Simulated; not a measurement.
# H₂ on a SiC(100) slab cut from the P6_3mc phase: a line through an energy map

One line of a two-coordinate grid on H₂ on a SiC(100) slab cut from the P6_3mc phase (16 atoms of substrate and one adsorbate in a 2 × 1 cell): height of the H2 axis above the plane of C15 is varied, at distance H17-H18 = 1.181 Å.

Program: an electronic-structure code. Level of theory: DFT LDA, scalar-relativistic, plane waves, PAW. These are calculated values, not measurements.

14 further runs of the same task are left out: 1 that didn't finish, 13 set aside as unsound or not needed. Runs told in other sessions of the task aren't counted.

### Step 1. The system as given

The structure is triclinic, space group P1 (No. 1). The conventional cell has a = 5.016 Å, b = 6.113 Å, c = 21.425 Å, α = 90.00°, β = 90.00°, γ = 90.00°. Around Si (site symmetry 1) lie 3 C at 1.87 to 1.89 Å. C (site symmetry 1) has 3 Si at 1.87 to 1.89 Å in its first shell of neighbours. Si (site symmetry 1) is surrounded by 4 C at 1.87 to 1.96 Å. C (site symmetry 1) is surrounded by 4 Si at 1.87 to 1.95 Å. Only part of the 18 independent sites is listed.

As a file:

```xyz
18
Lattice="6.1126 0.0000 0.0000 0.0000 5.0163 0.0000 0.0000 0.0000 21.4250" Properties=species:S:1:pos:R:3 pbc="T T T"
Si    0.0000    4.9932    4.0000
Si    3.0563    4.9932    4.0000
C     0.0000    3.1081    4.0000
C     3.0563    3.1081    4.0000
Si    1.5282    2.4851    4.8823
Si    4.5845    2.4851    4.8823
C     1.5282    0.6000    4.8823
C     4.5845    0.6000    4.8823
Si    1.5282    4.9829    6.7246
Si    4.5845    4.9829    6.7246
C     1.5282    3.1328    6.7293
C     4.5845    3.1328    6.7293
Si    0.0000    2.3363    7.2760
Si    3.0563    2.3363    7.2760
C     0.0000    0.6202    7.4250
C     3.0563    0.6202    7.4250
H     5.6032    3.1114    7.8750
H     5.6032    4.2924    7.8750
```

This is the geometry of the first run shown, built on a cell relaxed beforehand with the same method.

### Step 2. The scan

Atoms count from 1 in the order of the input.

H2 lies flat over one site of a rigid substrate while its bond length and height are varied.

First coordinate, distance H17-H18: 8 values from 0.650 to 2.650 Å. Second coordinate, height of the H2 axis above the plane of C15: 9 values from 0.45 to 3.60 Å.

Nothing else is relaxed. Points are written as (first, second).

### Step 3. The run at (1.181 Å, 0.45 Å)

The cell repeats along c, and a dipole correction in the vacuum removes the field between the copies.

Contents of input.yaml:

```yaml
crystal:
  lattice:
    - [6.1126145963, 0.0, 0.0]
    - [0.0, 5.0163291813, 0.0]
    - [0.0, 0.0, 21.4250251324]
  atoms:
    - { symbol: Si, position: [0.0, 0.9953970937, 0.186697564] }
    - { symbol: Si, position: [0.5, 0.9953970937, 0.186697564] }
    - { symbol: C, position: [0.0, 0.6196029063, 0.186697564] }
    - { symbol: C, position: [0.5, 0.6196029063, 0.186697564] }
    - { symbol: Si, position: [0.25, 0.4953970937, 0.227877442] }
    - { symbol: Si, position: [0.75, 0.4953970937, 0.227877442] }
    - { symbol: C, position: [0.25, 0.1196029063, 0.227877442] }
    - { symbol: C, position: [0.75, 0.1196029063, 0.227877442] }
    - { symbol: Si, position: [0.25, 0.9933394623, 0.3138679432] }
    - { symbol: Si, position: [0.75, 0.9933394623, 0.3138679432] }
    - { symbol: C, position: [0.25, 0.6245248121, 0.3140845904] }
    - { symbol: C, position: [0.75, 0.6245248121, 0.3140845904] }
    - { symbol: Si, position: [0.0, 0.4657447851, 0.3396025631] }
    - { symbol: Si, position: [0.5, 0.4657447851, 0.3396025631] }
    - { symbol: C, position: [0.0, 0.1236384346, 0.3465585261] }
    - { symbol: C, position: [0.5, 0.1236384346, 0.3465585261] }
    - { symbol: H, position: [0.9166666667, 0.6202537837, 0.3675620021] }
    - { symbol: H, position: [0.9166666667, 0.8556849042, 0.3675620021] }
basis:
  ecutwfc: 420
kpoints:
  mp_grid: { grid: [5, 6, 1] }
hamiltonian:
  xc: lda
  pseudopotentials: { kind: paw, paw: { folder: soft_1 } }
scf:
  occupations: { method: gaussian, width: 0.05 }
output:
  forces: true
  eigenvalues: true
efield:
  axis: 3
  dipole_correction: true
  ramp_width: 0.04
```

Started as:

```sh
dft run input.yaml --threads 1 --pin off --max-ram 3072MiB --backend cpu --events-out ev --progress --plain --runs-dir out
```

Output, cut to the lines that bear on the results:

```text
Warning: <dir> the record states the generating functional pbe (its physics header spells it `PBE`), which answers neither for hamiltonian.xc's functional nor for the lda family's — results may be inconsistent (PPs are generated against a specific XC)
[...]
Warning: RAYON_NUM_THREADS=1 ignored (pool sized by the plan → 1); use --threads N
[...]
Pseudopotentials: kind: paw
Pseudopotential: Si, paw, valence charge 4, recommended cutoff 420 eV (normal), <dir>
Pseudopotential: C, paw, valence charge 4, recommended cutoff 420 eV (normal), <dir>
Pseudopotential: H, paw, valence charge 1, recommended cutoff 420 eV (normal), <dir>
Functional definition: SPW92
[...]
Crystal: 18 atoms, lattice volume = 656.953 Å³
Basis set: ecut = 420 eV, 12819 PW (Γ)
Bands: 51, of which v1, the nominal top of the filled ones, is band 33 counted from 1 (32 counted from 0)
Symmetry: 1 space group operations
Space group: P1 (ITA 1), of the structure as read, at distance tolerance 8.7e-5 Å
k-points: 16 of 30 (time reversal used)
[...]
SCF iter   1: F=—  HF=-6851.350029 eV  |F-HF|=—  |Δ(HF+E_count)|=         —  Δρ=8.32e-2  dr2=6.51e1  ethr=3.10e-3  p=0.000 e·Å  D=3.73e-7 V/Å  ΔV_dip=-0.00 eV  dr2_dipole=1.13e-1  V_vac-E_F(+/−)=8.22/8.22 eV  ⟨swp⟩=8.8  Hψ=5284  notcnv=0  defer=94
[...]
SCF iter  11: F=-6831.956520 eV  HF=-6831.956520 eV  |F-HF|=5.35e-8  |Δ(HF+E_count)|=   2.09e-7  Δρ=1.36e-6  dr2=1.66e-8  ethr=1.52e-10  p=0.088 e·Å  D=2.42e-2 V/Å  ΔV_dip=-0.52 eV  dr2_dipole=1.15e-9  V_vac-E_F(+/−)=4.56/5.08 eV  ⟨swp⟩=30.0  Hψ=8349  notcnv=0
[...]
SCF converged after 11 iterations
Free energy (F): -6831.956520 eV
[...]
E sigma→0 (E₀):  -6831.956520 eV
Fermi energy:    -0.960678 eV
Dipole field:    D = 0.024145 V/Å  (p = 0.087658 e·Å, saw-weighted, corrected)
Work function:   Φ+ = 4.5614 eV   Φ− = 5.0787 eV
Levels:          The Fermi level and band energies are counted from a zero that moves with the ramp; work functions are not
[...]
--- Forces (eV/Å), atoms counted from 1 ---
  atom   1  Si     0.01507673    -2.20465072     2.20992520
  atom   2  Si    -0.00294544    -2.20147484     1.73705500
  atom   3  C     -0.01520619     1.27275278     1.51888882
  atom   4  C      0.02570980     1.36287082     1.26469549
  atom   5  Si     0.26866483     0.95576211    -2.74103664
  atom   6  Si    -0.55692682     1.07321374    -2.75715307
  atom   7  C     -0.16282643     0.16609039    -0.66352480
  atom   8  C      0.07477758     0.00240856    -0.74660068
[...]
--- Band table (eV; the first three rows and the last of 16) ---
[...]
```

Wall time 75 s (1 thread of Arm Neoverse V2, shared host); peak memory 0.77 GiB.

Read from this run: gap on the mesh 0.42 eV (a mesh can miss band crossings, so it may be none); dipole along +c 0.088 e·Å per cell.

### Step 4. Point (1.181 Å, 0.77 Å)

Changes to input.yaml since step 3:

```diff
@@ -22,4 +22,4 @@
     - { symbol: C, position: [0.5, 0.1236384346, 0.3465585261] }
-    - { symbol: H, position: [0.9166666667, 0.6202537837, 0.3675620021] }
-    - { symbol: H, position: [0.9166666667, 0.8556849042, 0.3675620021] }
+    - { symbol: H, position: [0.9166666667, 0.6202537837, 0.3824978072] }
+    - { symbol: H, position: [0.9166666667, 0.8556849042, 0.3824978072] }
 basis:
```

Started as:

```sh
dft run input.yaml --threads 1 --pin off --max-ram 3072MiB --backend cpu --events-out ev --progress --plain --runs-dir out
```

Output, cut to the lines that bear on the results:

```text
[...]
SCF converged after 13 iterations
Free energy (F): -6835.271106 eV
[...]
E sigma→0 (E₀):  -6835.271106 eV
Fermi energy:    -1.028519 eV
Dipole field:    D = 0.023171 V/Å  (p = 0.084124 e·Å, saw-weighted, corrected)
Work function:   Φ+ = 4.6331 eV   Φ− = 5.1296 eV
Levels:          The Fermi level and band energies are counted from a zero that moves with the ramp; work functions are not
[...]
--- Forces (eV/Å), atoms counted from 1 ---
  atom   1  Si    -0.02672735    -2.22437268     2.19660648
  atom   2  Si     0.03323396    -2.23086794     1.89001893
  atom   3  C      0.00780354     1.30448633     1.50642224
  atom   4  C     -0.03456325     1.35430595     1.28693481
  atom   5  Si     0.21639152     0.93407068    -2.78385231
  atom   6  Si    -0.48120927     1.05216030    -2.63618277
  atom   7  C     -0.16130304     0.19430877    -0.70576951
  atom   8  C      0.05449279     0.07385522    -0.87458684
[...]
--- Band table (eV; the first three rows and the last of 16) ---
[...]
```

Wall time 76 s (1 thread of Arm Neoverse V2, shared host); peak memory 0.77 GiB.

Read from this run: gap on the mesh 0.53 eV (a mesh can miss band crossings, so it may be none); dipole along +c 0.084 e·Å per cell.

### Step 5. The run at (1.181 Å, 1.41 Å)

Changes to input.yaml since step 4:

```diff
@@ -22,4 +22,4 @@
     - { symbol: C, position: [0.5, 0.1236384346, 0.3465585261] }
-    - { symbol: H, position: [0.9166666667, 0.6202537837, 0.3824978072] }
-    - { symbol: H, position: [0.9166666667, 0.8556849042, 0.3824978072] }
+    - { symbol: H, position: [0.9166666667, 0.6202537837, 0.4123694174] }
+    - { symbol: H, position: [0.9166666667, 0.8556849042, 0.4123694174] }
 basis:
@@ -36,2 +36,6 @@
   eigenvalues: true
+  write_density: true
+  write_potential: true
+  elf: true
+  volumetric_format: npy
 efield:
```

Started as:

```sh
dft run input.yaml --threads 1 --pin off --max-ram 3072MiB --backend cpu --events-out ev --progress --plain --runs-dir out
```

Output, cut to the lines that bear on the results:

```text
[...]
WARN: The output density's exchange-correlation potential varies sharply where the density is thin. Do not read a vacuum level from v_tot or v_xc, or from such a field of the output density. On a cell that repeats whose density bears no net charge and no dipole along the vacuum's axis use [...]
SCF converged after 11 iterations
Free energy (F): -6836.621266 eV
[...]
E sigma→0 (E₀):  -6836.621266 eV
Fermi energy:    -1.130863 eV
Dipole field:    D = 0.015434 V/Å  (p = 0.056036 e·Å, saw-weighted, corrected)
Work function:   Φ+ = 4.8177 eV   Φ− = 5.1484 eV
Levels:          The Fermi level and band energies are counted from a zero that moves with the ramp; work functions are not
[...]
--- Forces (eV/Å), atoms counted from 1 ---
  atom   1  Si    -0.03285174    -2.25370576     2.20176946
  atom   2  Si     0.03772610    -2.24740308     2.12126731
  atom   3  C      0.01624748     1.35684728     1.46474708
  atom   4  C     -0.05009491     1.34077619     1.39809676
  atom   5  Si     0.07984789     0.81422989    -2.74305924
  atom   6  Si    -0.17616584     0.88799512    -2.54613388
  atom   7  C     -0.08715232     0.21528351    -0.90376884
  atom   8  C      0.03333339     0.17927963    -1.02075205
[...]
--- Band table (eV; the first three rows and the last of 16) ---
[...]
```

Wall time 78 s (1 thread of Arm Neoverse V2, shared host); peak memory 0.77 GiB.

This gives gap on the mesh 0.67 eV (a mesh can miss band crossings, so it may be none); dipole along +c 0.056 e·Å per cell.

Density in a lattice plane of the grid's cell (edges 6.11 and 21.43 Å, at 0.620 of the third edge), which holds C and H.

Ten even steps from ' ' (0.00 e/Å³) to '@' (1.56 e/Å³):
```
            
            
            
            
            
            
            
            
            
            
            
::        ::
..----..----
..####..####
..::::..::::
@@----@@----
--    --    
            
            
            
```
Columns run along the first of these edges and rows up along the second, over one cell in 6 and 20 even steps from the bottom left corner. Atoms in the plane (fractional): C at (0.00, 0.19), C at (0.50, 0.19), C at (0.25, 0.31), C at (0.75, 0.31), H at (0.92, 0.41).

ELF in the same plane.

Ten even steps from '0' (0.00) to '9' (0.95):
```
000000
000000
000000
000000
000000
000000
000000
000000
000000
100001
900009
901309
288487
277277
244244
188288
744744
400400
000000
000000
```
Columns run along the first of these edges and rows up along the second, over one cell in 6 and 20 even steps from the bottom left corner. Atoms in the plane (fractional): C at (0.00, 0.19), C at (0.50, 0.19), C at (0.25, 0.31), C at (0.75, 0.31), H at (0.92, 0.41).

Both are smooth fields of the valence electrons: close to the nuclei they are not physical.

The highest ELF values outside the cores: 1.00 at H; 0.94 on the C–Si line, 0.9 Å from C.

(Continued in part 2 of 2.)
